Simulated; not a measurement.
# N-methylpyrrolidone (NMP) (C5H9NO): a spread of methods and bases, part 2 of 2

Gaussian basis; the settings change from run to run. Earlier steps stand in the parts before.

## Step 9: wB97/def2-TZVPP

Options: multiplicity 3, restricted open-shell orbitals, finite nuclei.

in.yaml reads:

```yaml
crystal:
  periodic: [false, false, false]
  atoms:
    - {symbol: C, position_ang: [1.958073, 0.505504, 0.661960]}
    - {symbol: N, position_ang: [0.611378, 0.207871, 0.276276]}
    - {symbol: C, position_ang: [0.210127, -1.097427, -0.186030]}
    - {symbol: C, position_ang: [-1.313727, -0.986022, -0.275557]}
    - {symbol: C, position_ang: [-1.556647, 0.502008, -0.495851]}
    - {symbol: C, position_ang: [-0.326870, 1.175124, 0.082742]}
    - {symbol: O, position_ang: [-0.181446, 2.356010, 0.311923]}
    - {symbol: H, position_ang: [2.259519, -0.094291, 1.525869]}
    - {symbol: H, position_ang: [2.005120, 1.562572, 0.922438]}
    - {symbol: H, position_ang: [2.659942, 0.308851, -0.156783]}
    - {symbol: H, position_ang: [0.663296, -1.322973, -1.162441]}
    - {symbol: H, position_ang: [0.534325, -1.874860, 0.512165]}
    - {symbol: H, position_ang: [-1.756596, -1.299593, 0.672273]}
    - {symbol: H, position_ang: [-1.726671, -1.618806, -1.060981]}
    - {symbol: H, position_ang: [-2.459715, 0.889499, -0.025883]}
    - {symbol: H, position_ang: [-1.602807, 0.763835, -1.557819]}
basis:
  gaussian: {orbitals: def2-TZVPP, nuclear_model: gaussian}
magnetization: {spin_polarized: false, initial_magnetization: 2}
hamiltonian: {xc: {name: wB97}}
output: {forces: true}
```

Started as:

```console
> dft run in.yaml --threads 2 --pin off --events-out ev --progress --plain --max-ram 22528MiB --backend cuda --devices 0, --max-vram 18GiB
```

Log, cut to the lines that bear on the results:

```text
Functional definition: wB97
  name "wB97"
  cite "Chai & Head-Gordon, J. Chem. Phys. 128, 084106 (2008) doi:10.1063/1.2834918"
  cite "Becke, J. Chem. Phys. 107, 8554 (1997) doi:10.1063/1.475007"
[...]
  # The coefficients of nought are those of the uniform gas.
[...]
      + integral(e_c_pw_opposite_spin*poly(b97_u_opposite, 1, cos1, cos2, cos3, cos4))
1737 factors; their error is unknown
542 factors; integrals over basis functions are off by at most 1.6e-5 eV
[...]
mean field -8865.76580857 eV, -325.8108840330 hartree, gradient 9.4e-6 eV, S^2 2.000000; 2 other end points of the search recorded, 0 dependent functions left out
[...]
reference -8865.76579791 eV, -325.8108836411 hartree; 28, 26 occupied and 315, 317 virtual orbitals, 1737 factors
Total energy: -8865.76579791 eV, -325.8108836411 hartree
[...]
Atom 6 at    -0.181446     2.356010     0.311923 Å, force     1.013508     7.511964     1.316529 eV/Å
Atom 7 at     2.259519    -0.094291     1.525869 Å, force     0.044046    -0.053533     0.041590 eV/Å
Atom 8 at     2.005120     1.562572     0.922438 Å, force     0.172459    -0.013700     0.072601 eV/Å
Atom 9 at     2.659942     0.308851    -0.156783 Å, force     0.231073     0.095897    -0.032294 eV/Å
Atom 10 at     0.663296    -1.322973    -1.162441 Å, force    -0.046177    -0.048753    -0.101928 eV/Å
Atom 11 at     0.534325    -1.874860     0.512165 Å, force     0.087107     0.035350     0.058069 eV/Å
Atom 12 at    -1.756596    -1.299593     0.672273 Å, force    -0.003529     0.036502    -0.005722 eV/Å
Atom 13 at    -1.726671    -1.618806    -1.060981 Å, force    -0.047354     0.104797    -0.063820 eV/Å
Atom 14 at    -2.459715     0.889499    -0.025883 Å, force    -0.304390    -0.135996     0.018021 eV/Å
Atom 15 at    -1.602807     0.763835    -1.557819 Å, force    -0.367811    -0.162477    -0.362585 eV/Å
Dipole moment:     0.092064    -0.504713    -0.049770 e Å
```

It took 14 s on 1 × H100 (card shared with other runs) with 2 threads of AMD EPYC 7R13, shared host; peak host memory 1.1 GiB.

Largest force 7.846 eV/Å, dipole 2.48 D.

## Step 10: r2SCANh/x2c-TZVPPall

Options: the search for lower states set to off.

in.yaml, as its differences from that of step 9:

```diff
@@ -20,5 +20,5 @@
 basis:
-  gaussian: {orbitals: def2-TZVPP, nuclear_model: gaussian}
-magnetization: {spin_polarized: false, initial_magnetization: 2}
-hamiltonian: {xc: {name: wB97}}
+  gaussian: {orbitals: x2c-TZVPPall}
+hamiltonian: {xc: {name: r2SCANh}}
+scf: {lower_state_search: off}
 output: {forces: true}
```

The command is unchanged.

Log, cut to the lines that bear on the results:

```text
Functional definition: r2SCANh
  name "r2SCANh"
  cite "Bursch, Neugebauer, Ehlert & Grimme, J. Chem. Phys. 156, 134105 (2022) doi:10.1063/5.0086040"
  cite "Furness, Kaplan, Ning, Perdew & Sun, J. Phys. Chem. Lett. 11, 8208 (2020) doi:10.1021/acs.jpclett.0c02405"
  cite "Furness, Kaplan, Ning, Perdew & Sun, J. Phys. Chem. Lett. 11, 9248 (2020) doi:10.1021/acs.jpclett.0c03077"
  parent r2scan
[...]
1737 factors; their error is unknown
[...]
mean field -8871.64793745 eV, -326.0270482825 hartree, gradient 3.5e-6 eV, S^2 0.000000; 0 other end points of the search recorded, 0 dependent functions left out
[...]
reference -8871.64794928 eV, -326.0270487171 hartree; 27, 27 occupied and 316, 316 virtual orbitals, 1737 factors
Total energy: -8871.64794928 eV, -326.0270487171 hartree
Relativity: scalar
[...]
Atom 8 at     2.005120     1.562572     0.922438 Å, force    -0.009609    -0.087392    -0.023076 eV/Å
Atom 9 at     2.659942     0.308851    -0.156783 Å, force    -0.055076     0.007410     0.054229 eV/Å
Atom 10 at     0.663296    -1.322973    -1.162441 Å, force    -0.020142     0.023073     0.054123 eV/Å
Atom 11 at     0.534325    -1.874860     0.512165 Å, force    -0.012825     0.056635    -0.044065 eV/Å
Atom 12 at    -1.756596    -1.299593     0.672273 Å, force     0.035941     0.028467    -0.065030 eV/Å
Atom 13 at    -1.726671    -1.618806    -1.060981 Å, force     0.032678     0.041345     0.059665 eV/Å
Atom 14 at    -2.459715     0.889499    -0.025883 Å, force     0.065714    -0.023161    -0.039029 eV/Å
Atom 15 at    -1.602807     0.763835    -1.557819 Å, force     0.004811    -0.014243     0.068256 eV/Å
Dipole moment:     0.064758    -0.808321    -0.132506 e Å
Checks for a lower state left out: stability, starts, cluster_reference, orbital_swaps, neighbouring_geometries, increment
```

Run time: 3.9 s. Hardware: 1 × H100 (card shared with other runs) with 2 threads of AMD EPYC 7R13, shared host; peak host memory 0.96 GiB.

Largest force 0.209 eV/Å, dipole 3.95 D.

## Step 11: All runs side by side

```
               level  charge  multiplicity               geometry  functions  energy (eV)   time
       B97/def2-SVPD       0             1                relaxed        215    -8860.601   12 s
  B3LYP/ANO-RCC-VTZP      -1             2  relaxed, point charge        336    -8881.758   23 s
         BHLYP/6-31G      -1             2                 shaken         81    -8854.644   32 s
   r2SCAN/def2-TZVPD      -1             2                 shaken        343    -8848.331   14 s
  wPBEh/x2c-TZVPPall       0             1                relaxed        343    -8863.208  4.3 s
         BHLYP/6-31G       0             1                relaxed         81    -8861.400  2.1 s
      wB97/def2-SVPD       0             3  relaxed, point charge        215    -8857.080   59 s
     wB97/def2-TZVPP       0             3                relaxed        343    -8865.766   14 s
r2SCANh/x2c-TZVPPall       0             1                relaxed        343    -8871.648  3.9 s
```

## Step 12: Outcome

This closing draws on all 2 parts.

| quantity | value |
| --- | --- |
| runs | 9 |
| quickest | BHLYP/6-31G, 2.1 s |
| slowest | wB97/def2-SVPD, 59 s |
| spread of total energies, same state and geometry | 11.0 eV |
| dipole, same state and geometry | 3.95 to 4.07 D |

**Reading.** wB97/def2-SVPD took 28 times as long as BHLYP/6-31G. The jobs differ in tasks and options as well as level. Total energies at one charge and spin differ by 11 eV between levels, so only differences within one level mean anything. At the PBE0-D4/def2-TZVP geometry and in the same state, runs without warnings or point charges leave forces up to 0.80 eV/Å (B97/def2-SVPD).
